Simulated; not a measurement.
# SbC: one candidate of a structure search, part 2 of 2

Where does this trial cell of SbC go when cell and atoms are let free?

DFT PBE, scalar-relativistic, plane waves, PAW. Earlier steps stand in the parts before.

### 4 Coarse relaxation, continued

The end of the coarse run is made exact in the group found at a tolerance of 0.06 Å and reduced to its primitive cell.

Contents of input.yaml:

```yaml
crystal:
  lattice:
    - [3.299964707, 0.0, 0.0]
    - [-1.6499823535, 2.8578532679, 0.0]
    - [0.0, 0.0, 3.2176114609]
  atoms:
    - { symbol: Sb, position: [0.0, 0.0, 0.0] }
    - { symbol: C, position: [0.6666666667, 0.3333333333, 0.5] }
basis:
  ecutwfc: 420
kpoints:
  mp_grid: { grid: [6, 6, 6] }
hamiltonian:
  xc: pbe
scf:
  occupations: { method: gaussian, width: 0.1 }
  lower_state_search: "off"
output:
  forces: true
  stress: true
  eigenvalues: true
relax:
  adjacent_minimum: "off"
  f_tol: 0.04
  max_steps: 70
  cell: { stress_tol: 0.4 }
```

Started as:

```
$ dft run input.yaml --threads 1 --pin off --max-ram 2560MiB --backend cpu --events-out ev --progress --plain --runs-dir out
```

Standard output, cut to the lines that bear on the results:

```text
[...]
relax step   5: F+E_penalty+E_count = -6731.88599561 eV  Δ(F+E_penalty+E_count) = +2.157e-4 eV  max|allowed force component| = 1.110e-16 eV/Å  Δτ_max = 0.0000 Å  P = -0.116 GPa  Ω = 30.016 Å³  stress off target by 1.33e-1 GPa  SCF on the basis re-selected at this cell (its energy is not [...]
SCF converged after 7 iterations
Free energy (F): -6731.885996 eV
[...]
E sigma→0 (E₀):  -6731.883606 eV
Entropy (-TS):   -0.004779 eV (-2.390 meV/atom)
Fermi energy:    13.250509 eV
[...]
--- Forces (eV/Å), atoms counted from 1 ---
  atom   1  Sb    -0.00000000     0.00000000    -0.00000000
  atom   2  C      0.00000000    -0.00000000     0.00000000
[...]
--- Stress (GPa, compression-positive) ---
       -0.132823       0.000000       0.000000
        0.000000      -0.132823       0.000000
        0.000000       0.000000      -0.081290
  P = ⅓ Tr σ = -0.1156 GPa (-1.156 kbar)
--- Band table (eV; the first three rows and the last of 28) ---
  k-point 0: bands = ["-16.4978", "-16.4027", "-16.4027", "-16.3167", "-16.3167", "-2.2697", "10.5989", "10.9571", "12.1383", "12.1383", "17.6026", "17.6026", "19.1275", "22.2231"]
[...]
--- Relaxed structure (4 steps of the walk, 4 accepted, 1 SCFs on fresh bases) ---
  F+E_penalty+E_count = -6731.88599561 eV   max|allowed force component| = 1.110e-16 eV/Å   (the final SCF, on the basis selected at the relaxed cell)
  cell:  # Å, volume = 30.0162 Å³
    - [3.335984099634685, -8.1504608321825e-34, 0.0]
    - [-1.6679920498173424, 2.8890469769045954, 0.0]
    - [0.0, 0.0, 3.1144243762443127]
  atoms:
    - { symbol: Sb, position: [-3.700743415524894e-17, 3.818811532721389e-34, 0.0] }
    - { symbol: C, position: [0.6666666666666666, 0.3333333333333333, 0.5000000000000001] }
```

Wall time 13 s (1 thread of Arm Neoverse N1, shared host); peak memory 0.29 GiB.

### 5 Final relaxation

The end of the coarse run is made exact in the group found at a tolerance of 0.06 Å and reduced to its primitive cell.

Contents of input.yaml:

```yaml
crystal:
  lattice:
    - [3.3359840996, 0.0, 0.0]
    - [-1.6679920498, 2.8890469769, 0.0]
    - [0.0, 0.0, 3.1144243762]
  atoms:
    - { symbol: Sb, position: [0.0, 0.0, 0.0] }
    - { symbol: C, position: [0.6666666667, 0.3333333333, 0.5] }
basis:
  ecutwfc: 420
kpoints:
  mp_grid: { grid: [18, 18, 18] }
hamiltonian:
  xc: pbe
scf:
  occupations: { method: gaussian, width: 0.1 }
output:
  forces: true
  stress: true
  eigenvalues: true
relax:
  adjacent_minimum: "off"
  f_tol: 0.01
  max_steps: 80
  cell: { stress_tol: 0.05 }
```

Started as:

```
$ dft run input.yaml --threads 1 --pin off --max-ram 2560MiB --backend cpu --events-out ev --progress --plain --runs-dir out
```

Standard output:

```text
Warning: RAYON_NUM_THREADS=1 ignored (pool sized by the plan → 1); use --threads N
[... 9 set-up lines as earlier in the session ...]
Crystal: 2 atoms, lattice volume = 30.016 Å³
Basis set: ecut = 420 eV, 599 PW (Γ), exchange–correlation on 48×48×48 points (8 copies of the dense FFT grid, shifted against one another)
Bands: 14, of which v1, the nominal top of the filled ones, is band 10 counted from 1 (9 counted from 0)
[... 1 set-up line as earlier in the session ...]
Space group: P-6m2 (ITA 187), of the structure as read, at distance tolerance 3.1e-5 Å
k-points: 370 of 5832 (time reversal used)
[... 8 set-up lines as earlier in the session ...]
SCF iter   1: F=—  HF=-6731.894271 eV  |F-HF|=—  |Δ(HF+E_count)|=         —  Δρ=5.27e-3  dr2=5.89e-3  ethr=1.77e-3  ⟨swp⟩=5.1  Hψ=27678  notcnv=0
preconditioner: auto → none  [metal: Δε(μ)=0.010 eV  Ē_g=11.302 eV  σ=0.100 eV  W_gap=0.06  n_scr=8 (ndim 8)  ℏωp=20.3 eV  f_vac=0.000  D(μ)=0.63/eV (n_scr^D=0)  sad-step TF]
SCF iter   2: F=—  HF=-6731.893996 eV  |F-HF|=—  |Δ(HF+E_count)|=   2.75e-4  Δρ=3.29e-3  dr2=2.93e-3  ethr=3.10e-5  ⟨swp⟩=1.1  Hψ=8239  notcnv=0
SCF iter   3: F=—  HF=-6731.893858 eV  |F-HF|=—  |Δ(HF+E_count)|=   1.38e-4  Δρ=8.32e-4  dr2=1.53e-4  ethr=1.54e-5  ⟨swp⟩=2.7  Hψ=7724  notcnv=0
SCF iter   4: F=—  HF=-6731.893778 eV  |F-HF|=—  |Δ(HF+E_count)|=   7.99e-5  Δρ=1.48e-4  dr2=1.86e-6  ethr=8.06e-7  ⟨swp⟩=2.0  Hψ=8180  notcnv=0
SCF iter   5: F=—  HF=-6731.893780 eV  |F-HF|=—  |Δ(HF+E_count)|=   2.28e-6  Δρ=3.76e-5  dr2=1.46e-7  ethr=9.77e-9  ⟨swp⟩=2.1  Hψ=8316  notcnv=0
SCF iter   6: F=-6731.893780 eV  HF=-6731.893780 eV  |F-HF|=4.57e-10  |Δ(HF+E_count)|=   2.51e-7  Δρ=4.46e-6  dr2=4.27e-9  ethr=5.26e-10  ⟨swp⟩=6.0  Hψ=22227  notcnv=0
SCF 1 converged in 6 iterations: F = -6731.893780 eV  dr2 = 4.27e-9
relax step   1: F+E_penalty+E_count = -6731.89378046 eV  Δ(F+E_penalty+E_count) = +0.000e0 eV  max|allowed force component| = 1.665e-16 eV/Å  Δτ_max = 0.0000 Å  P = +0.037 GPa  Ω = 30.016 Å³  (6 SCF iters, dr2 threshold 1.00e-7 eV, accepted)
Crystal: 2 atoms, lattice volume = 29.784 Å³
[... 2 set-up lines as earlier in the session ...]
iter 1 solved again at ethr=1.07e-5 eV; its pass at ethr=3.10e-3 eV (dr2=2.03e-3 eV) is discarded
SCF iter   1: F=—  HF=-6731.860501 eV  |F-HF|=—  |Δ(HF+E_count)|=         —  Δρ=2.59e-3  dr2=2.09e-3  ethr=1.07e-5  ⟨swp⟩=2.2  Hψ=37017  notcnv=0
preconditioner: auto → none  [metal: Δε(μ)=0.029 eV  Ē_g=23.676 eV  σ=0.100 eV  W_gap=0.16  n_scr=8 (ndim 8)  ℏωp=29.7 eV  f_vac=0.000  D(μ)=0.63/eV (n_scr^D=0)]
SCF iter   2: F=—  HF=-6731.860063 eV  |F-HF|=—  |Δ(HF+E_count)|=   4.37e-4  Δρ=1.13e-3  dr2=3.51e-4  ethr=1.07e-5  ⟨swp⟩=1.0  Hψ=5180  notcnv=0
SCF iter   3: F=—  HF=-6731.860003 eV  |F-HF|=—  |Δ(HF+E_count)|=   6.02e-5  Δρ=1.17e-4  dr2=1.38e-6  ethr=1.85e-6  ⟨swp⟩=2.0  Hψ=6178  notcnv=0
SCF iter   4: F=—  HF=-6731.860007 eV  |F-HF|=—  |Δ(HF+E_count)|=   3.88e-6  Δρ=2.15e-5  dr2=1.12e-7  ethr=7.27e-9  ⟨swp⟩=2.6  Hψ=8730  notcnv=0
iter 5 did not close the SCF: its close was put off for the readings that it lacked (scf_convergence_deferred on its scf_iter line)
SCF iter   5: F=-6731.860007 eV  HF=-6731.860007 eV  |F-HF|=1.01e-9  |Δ(HF+E_count)|=   1.76e-8  Δρ=2.99e-6  dr2=2.25e-9  ethr=5.91e-10  ⟨swp⟩=2.3  Hψ=8514  notcnv=0
SCF iter   6: F=-6731.860007 eV  HF=-6731.860007 eV  |F-HF|=2.82e-11  |Δ(HF+E_count)|=  1.40e-10  Δρ=7.78e-7  dr2=8.29e-11  ethr=1.18e-11  ⟨swp⟩=1.2  Hψ=15069  notcnv=0
SCF 2 converged in 6 iterations: F = -6731.860007 eV  dr2 = 8.29e-11
relax step   2: F+E_penalty+E_count = -6731.86000705 eV  Δ(F+E_penalty+E_count) = +3.377e-2 eV  max|allowed force component| = 2.961e-16 eV/Å  Δτ_max = 0.0000 Å  P = +0.032 GPa  Ω = 29.784 Å³  energy of the carried Pulay correction = +2.202e-4 eV  (6 SCF iters, dr2 threshold 2.00e-7 eV, rejected (line search))
Crystal: 2 atoms, lattice volume = 29.991 Å³
iter 1 solved again at ethr=8.31e-6 eV; its pass at ethr=3.10e-3 eV (dr2=1.58e-3 eV) is discarded
SCF iter   1: F=—  HF=-6731.896073 eV  |F-HF|=—  |Δ(HF+E_count)|=         —  Δρ=2.24e-3  dr2=1.61e-3  ethr=8.31e-6  ⟨swp⟩=2.1  Hψ=36359  notcnv=0
preconditioner: auto → none  [metal: Δε(μ)=0.013 eV  Ē_g=11.312 eV  σ=0.100 eV  W_gap=0.08  n_scr=8 (ndim 8)  ℏωp=20.3 eV  f_vac=0.000  D(μ)=0.62/eV (n_scr^D=0)]
SCF iter   2: F=—  HF=-6731.895731 eV  |F-HF|=—  |Δ(HF+E_count)|=   3.42e-4  Δρ=9.58e-4  dr2=2.68e-4  ethr=8.31e-6  ⟨swp⟩=1.0  Hψ=5180  notcnv=0
SCF iter   3: F=—  HF=-6731.895682 eV  |F-HF|=—  |Δ(HF+E_count)|=   4.89e-5  Δρ=9.59e-5  dr2=9.74e-7  ethr=1.41e-6  ⟨swp⟩=2.0  Hψ=6144  notcnv=0
SCF iter   4: F=—  HF=-6731.895682 eV  |F-HF|=—  |Δ(HF+E_count)|=   2.86e-7  Δρ=1.88e-5  dr2=8.64e-8  ethr=5.13e-9  ⟨swp⟩=2.5  Hψ=8638  notcnv=0
SCF iter   5: F=—  HF=-6731.895682 eV  |F-HF|=—  |Δ(HF+E_count)|=   9.72e-9  Δρ=2.56e-6  dr2=1.65e-9  ethr=4.55e-10  ⟨swp⟩=2.5  Hψ=9002  notcnv=0
SCF iter   6: F=—  HF=-6731.895682 eV  |F-HF|=—  |Δ(HF+E_count)|=  9.64e-11  Δρ=6.20e-7  dr2=5.34e-11  ethr=8.67e-12  ⟨swp⟩=2.8  Hψ=8213  notcnv=0
SCF iter   7: F=-6731.895682 eV  HF=-6731.895682 eV  |F-HF|=9.09e-13  |Δ(HF+E_count)|=  4.55e-11  Δρ=3.79e-8  dr2=2.61e-13  ethr=1.00e-12  ⟨swp⟩=5.4  Hψ=19171  notcnv=0
the search or the solves at the SCF's close seem to have found levels that the self-consistency loop had missed (the run counts 1). By its estimate they hold under 1e-12 electrons; where the run keeps them, the occupations were computed again with them
SCF 3 converged in 7 iterations: F = -6731.895682 eV  dr2 = 2.61e-13
relax step   3: F+E_penalty+E_count = -6731.89568192 eV  Δ(F+E_penalty+E_count) = -1.901e-3 eV  max|allowed force component| = 5.551e-17 eV/Å  Δτ_max = 0.0000 Å  P = -0.146 GPa  Ω = 29.991 Å³  energy of the carried Pulay correction = +1.869e-5 eV  (7 SCF iters, accepted)
Crystal: 2 atoms, lattice volume = 29.959 Å³
iter 1 solved again at ethr=9.80e-8 eV; its pass at ethr=3.10e-3 eV (dr2=1.86e-5 eV) is discarded
SCF iter   1: F=—  HF=-6731.895747 eV  |F-HF|=—  |Δ(HF+E_count)|=         —  Δρ=2.01e-4  dr2=1.89e-5  ethr=9.80e-8  ⟨swp⟩=2.8  Hψ=32724  notcnv=0
preconditioner: auto → none  [metal: Δε(μ)=0.030 eV  Ē_g=11.317 eV  σ=0.100 eV  W_gap=0.17  n_scr=8 (ndim 8)  ℏωp=20.4 eV  f_vac=0.000  D(μ)=0.63/eV (n_scr^D=0)]
SCF iter   2: F=—  HF=-6731.895743 eV  |F-HF|=—  |Δ(HF+E_count)|=   4.52e-6  Δρ=8.87e-5  dr2=3.64e-6  ethr=9.80e-8  ⟨swp⟩=1.0  Hψ=5181  notcnv=0
iter 3 did not close the SCF: its close was put off for the readings that it lacked (scf_convergence_deferred on its scf_iter line)
SCF iter   3: F=-6731.895742 eV  HF=-6731.895742 eV  |F-HF|=6.35e-9  |Δ(HF+E_count)|=   8.06e-7  Δρ=6.88e-6  dr2=7.79e-9  ethr=1.92e-8  ⟨swp⟩=2.0  Hψ=5844  notcnv=0
iter 4 did not close the SCF: its close was put off for the readings that it lacked (scf_convergence_deferred on its scf_iter line)
SCF iter   4: F=-6731.895742 eV  HF=-6731.895742 eV  |F-HF|=2.18e-10  |Δ(HF+E_count)|=   1.02e-8  Δρ=1.21e-6  dr2=2.35e-10  ethr=4.10e-11  ⟨swp⟩=2.0  Hψ=6831  notcnv=0
iter 5 did not close the SCF: its close was put off for the readings that it lacked (scf_convergence_deferred on its scf_iter line)
SCF iter   5: F=-6731.895742 eV  HF=-6731.895742 eV  |F-HF|=9.09e-13  |Δ(HF+E_count)|=  2.65e-10  Δρ=1.70e-7  dr2=5.64e-12  ethr=1.24e-12  ⟨swp⟩=2.0  Hψ=6866  notcnv=0
SCF iter   6: F=-6731.895742 eV  HF=-6731.895742 eV  |F-HF|=0.00e0  |Δ(HF+E_count)|=  5.46e-12  Δρ=2.82e-8  dr2=1.14e-13  ethr=1.00e-12  ⟨swp⟩=1.0  Hψ=11840  notcnv=0
SCF 4 converged in 6 iterations: F = -6731.895742 eV  dr2 = 1.14e-13
relax step   4: F+E_penalty+E_count = -6731.89574172 eV  Δ(F+E_penalty+E_count) = -5.980e-5 eV  max|allowed force component| = 5.089e-16 eV/Å  Δτ_max = 0.0000 Å  P = -0.023 GPa  Ω = 29.959 Å³  energy of the carried Pulay correction = +5.752e-5 eV  (6 SCF iters, dr2 threshold 1.94e-7 eV, accepted)
Initial wavefunctions: pseudopotential atomic-orbital guess (no wavefunctions were taken with the density)
iter 1 solved again at ethr=9.25e-8 eV; its pass at ethr=3.10e-3 eV (dr2=1.76e-5 eV) is discarded
SCF iter   1: F=—  HF=-6731.895686 eV  |F-HF|=—  |Δ(HF+E_count)|=         —  Δρ=1.81e-5  dr2=9.85e-9  ethr=9.25e-8  ⟨swp⟩=3.1  Hψ=39953  notcnv=0
preconditioner: auto → none  [metal: Δε(μ)=0.031 eV  Ē_g=11.317 eV  σ=0.100 eV  W_gap=0.17  n_scr=8 (ndim 8)  ℏωp=20.4 eV  f_vac=0.000  D(μ)=0.63/eV (n_scr^D=0)]
SCF iter   2: F=—  HF=-6731.895686 eV  |F-HF|=—  |Δ(HF+E_count)|=   1.93e-9  Δρ=9.18e-6  dr2=2.46e-9  ethr=5.18e-11  ⟨swp⟩=2.0  Hψ=8589  notcnv=0
SCF iter   3: F=—  HF=-6731.895686 eV  |F-HF|=—  |Δ(HF+E_count)|=   2.28e-8  Δρ=8.66e-7  dr2=1.30e-10  ethr=1.29e-11  ⟨swp⟩=3.0  Hψ=8766  notcnv=0
iter 4 did not close the SCF: its close was put off for the readings that it lacked (scf_convergence_deferred on its scf_iter line)
SCF iter   4: F=-6731.895686 eV  HF=-6731.895686 eV  |F-HF|=9.09e-13  |Δ(HF+E_count)|=  1.91e-11  Δρ=2.25e-7  dr2=6.63e-12  ethr=1.00e-12  ⟨swp⟩=2.5  Hψ=8190  notcnv=0
iter 5 did not close the SCF: its close was put off for the readings that it lacked (scf_convergence_deferred on its scf_iter line)
SCF iter   5: F=-6731.895686 eV  HF=-6731.895686 eV  |F-HF|=0.00e0  |Δ(HF+E_count)|=  4.55e-12  Δρ=2.98e-8  dr2=7.14e-14  ethr=1.00e-12  ⟨swp⟩=1.0  Hψ=5180  notcnv=0
iter 6 did not close the SCF: its close was put off for the readings that it lacked (scf_convergence_deferred on its scf_iter line)
SCF iter   6: F=-6731.895686 eV  HF=-6731.895686 eV  |F-HF|=9.09e-13  |Δ(HF+E_count)|=  9.09e-13  Δρ=4.24e-9  dr2=3.90e-15  ethr=1.00e-12  ⟨swp⟩=1.0  Hψ=5180  notcnv=0
iter 7 did not close the SCF: its close was put off for the readings that it lacked (scf_convergence_deferred on its scf_iter line)
SCF iter   7: F=-6731.895686 eV  HF=-6731.895686 eV  |F-HF|=0.00e0  |Δ(HF+E_count)|=  1.82e-12  Δρ=9.97e-10  dr2=3.43e-16  ethr=1.00e-12  ⟨swp⟩=1.0  Hψ=5180  notcnv=0
SCF iter   8: F=-6731.895686 eV  HF=-6731.895686 eV  |F-HF|=0.00e0  |Δ(HF+E_count)|=  1.82e-12  Δρ=1.47e-10  dr2=3.38e-18  ethr=1.00e-12  ⟨swp⟩=2.3  Hψ=14758  notcnv=0
SCF 5 converged in 8 iterations: F = -6731.895686 eV  dr2 = 3.38e-18
relax step   5: F+E_penalty+E_count = -6731.89568569 eV  Δ(F+E_penalty+E_count) = +5.603e-5 eV  max|allowed force component| = 4.811e-16 eV/Å  Δτ_max = 0.0000 Å  P = -0.025 GPa  Ω = 29.959 Å³  stress off target by 2.54e-2 GPa  SCF on the basis re-selected at this cell (its energy is not comparable with the rows above)  (8 SCF iters)
basis re-selected at this cell: Δ(F+E_penalty+E_count) = +5.603e-5 eV, ΔP = -0.002 GPa vs the last step (what re-selecting the basis moved, of the pressure what is left beyond the Pulay correction that the steps carried, after the strain that the cell walked since its last selection, with what the two solves' SCF thresholds leave and, on support functions, any second-order correction that the steps lacked; it is no measure of the basis error at this ecutwfc). This SCF's stress stands 2.54e-2 GPa from its target on what of the cell is left free (relax.cell.stress_tol is 5.00e-2 GPa) and its largest allowed force component is 4.81e-16 eV/Å (relax.f_tol is 1.00e-2 eV/Å): within both
SCF converged after 8 iterations
Free energy (F): -6731.895686 eV
Harris-Foulkes:  -6731.895686 eV  (|F-HF|=0.00e0)
Internal energy: -6731.892544 eV  (E = F + TS)
E sigma→0 (E₀):  -6731.894115 eV
Entropy (-TS):   -0.003142 eV (-1.571 meV/atom)
Fermi energy:    13.227594 eV
--- Per-component energies (eV) ---
  E_band       = -98.887642
  E_kinetic    = 290.646511
  E_local      = -1394.994687  (includes V_loc(G=0)·N_el)
  E_nonlocal   = 390.724301
  E_hartree    = 635.451307
  E_xc         = -185.884049
  E_vxc        = -155.090179  (∫ρ·V_xc dr)
  E_paw        = -4674.399376  (= ΣΔE_a)
  E_vpaw       = -501.076206  (= ΣTr[D̂ρ^β])
  E_aug_tail   = 0.000003  (compensation charges beyond the density's cutoff)
  E_ewald      = -1793.436554
  E_smearing   = -0.003142  (= −TS)
  E_closure    = 0.000000  (closes the sum)
  Σ components = -6731.895686   (vs F -6731.895686, Δ=0.00e0)
--- Forces (eV/Å), atoms counted from 1 ---
  atom   1  Sb    -0.00000000    -0.00000000    -0.00000000
  atom   2  C      0.00000000     0.00000000    -0.00000000
  max |Σ_I F_I| component: 2.96e-16 eV/Å
--- Stress (GPa, compression-positive) ---
       -0.025148       0.000000      -0.000000
        0.000000      -0.025148       0.000000
       -0.000000       0.000000      -0.025412
  P = ⅓ Tr σ = -0.0252 GPa (-0.252 kbar)
--- Band table (eV; the first three rows and the last of 370) ---
  k-point 0: bands = ["-16.4299", "-16.3565", "-16.3565", "-16.2572", "-16.2572", "-2.2535", "10.5929", "10.8552", "12.2214", "12.2214", "17.7246", "17.7246", "19.1520", "22.3345"]
  k-point 1: bands = ["-16.4256", "-16.3563", "-16.3563", "-16.2586", "-16.2586", "-2.2074", "9.7087", "11.6222", "12.2523", "12.2523", "17.7490", "17.7490", "19.2423", "22.2731"]
  k-point 2: bands = ["-16.4130", "-16.3557", "-16.3557", "-16.2627", "-16.2627", "-2.0690", "8.6289", "12.3427", "12.3427", "12.3704", "17.8196", "17.8196", "19.4060", "22.3462"]
  k-point 369: bands = ["-16.3457", "-16.3368", "-16.3126", "-16.3057", "-16.2297", "4.2931", "6.4065", "7.2950", "7.3810", "10.6299", "10.6375", "19.7642", "21.4674", "23.4739"]
--- Relaxed structure (4 steps of the walk, 3 accepted, 1 SCFs on fresh bases) ---
  F+E_penalty+E_count = -6731.89568569 eV   max|allowed force component| = 4.811e-16 eV/Å   (the final SCF, on the basis selected at the relaxed cell)
  cell:  # Å, volume = 29.9594 Å³
    - [3.324313454759753, -6.478509315086871e-19, -1.0057016390857593e-19]
    - [-1.6621567273798765, 2.8789399019643573, 5.028508195428844e-20]
    - [-9.389078623950126e-20, 5.146771482678757e-34, 3.1303940721084604]
  atoms:
    - { symbol: Sb, position: [-3.700743415524894e-17, 1.2221578925359566e-34, -2.1901324490318698e-35] }
    - { symbol: C, position: [0.6666666666666665, 0.3333333333333333, 0.5000000000000001] }
```

Wall time 2.4 min (1 thread of Arm Neoverse N1, shared host); peak memory 0.47 GiB.

Relaxation path:

| step | E - E(step 1) (eV/cell) | largest force component (eV/Å) | pressure (GPa) | volume (Å³) |
| --- | --- | --- | --- | --- |
| 1 | 0.0000 | 0.0000 | 0.04 | 30.02 |
| 2 | 0.0338 | 0.0000 | 0.03 | 29.78 |
| 3 | -0.0019 | 0.0000 | -0.15 | 29.99 |
| 4 | -0.0020 | 0.0000 | -0.02 | 29.96 |
| 5 | -0.0019 | 0.0000 | -0.03 | 29.96 |

Step 1 is the start. Step 5 repeats the geometry before it on a plane-wave basis chosen anew for that cell, so its energy need not be comparable with the rows above. Step 2 was tried and not accepted.

|  | before | after | change |
| --- | --- | --- | --- |
| a (Å) | 3.336 | 3.324 | -0.3 % |
| b (Å) | 3.336 | 3.324 | -0.3 % |
| c (Å) | 3.114 | 3.130 | +0.5 % |
| volume (Å³/atom) | 15.01 | 14.98 | -0.2 % |
| shortest distance (Å) | 2.477 | 2.477 | 0.0 % |
| space group (0.01 Å) | P-6m2 | P-6m2 | same |

Forces and stress were held to the start's 12 operations: a distortion of lower symmetry was not tested.

### 6 Results

This closing draws on all 2 parts. Changes of volume or cell count from the first structure of part 1.

```
                              quantity                                                                       value
symmetry at the end (tolerance 0.05 Å)                                                 space group P-6m2 (No. 187)
                     conventional cell  a = 3.324 Å, b = 3.324 Å, c = 3.130 Å, α = 90.00°, β = 90.00°, γ = 120.00°
                                volume                                                               14.98 Å³/atom
              energy over the elements                                                               +1.77 eV/atom
                       gap on the mesh                                                                none (metal)
```

The space group P-6m2 (No. 187) is kept, and the volume per atom shrinks by 23.1 % from the first guess. The formation energy is positive, so the separate elements lie lower. No finished test with a distortion of lower symmetry is shown, so the end may be a saddle point. The runs treat Sb without spin-orbit coupling.
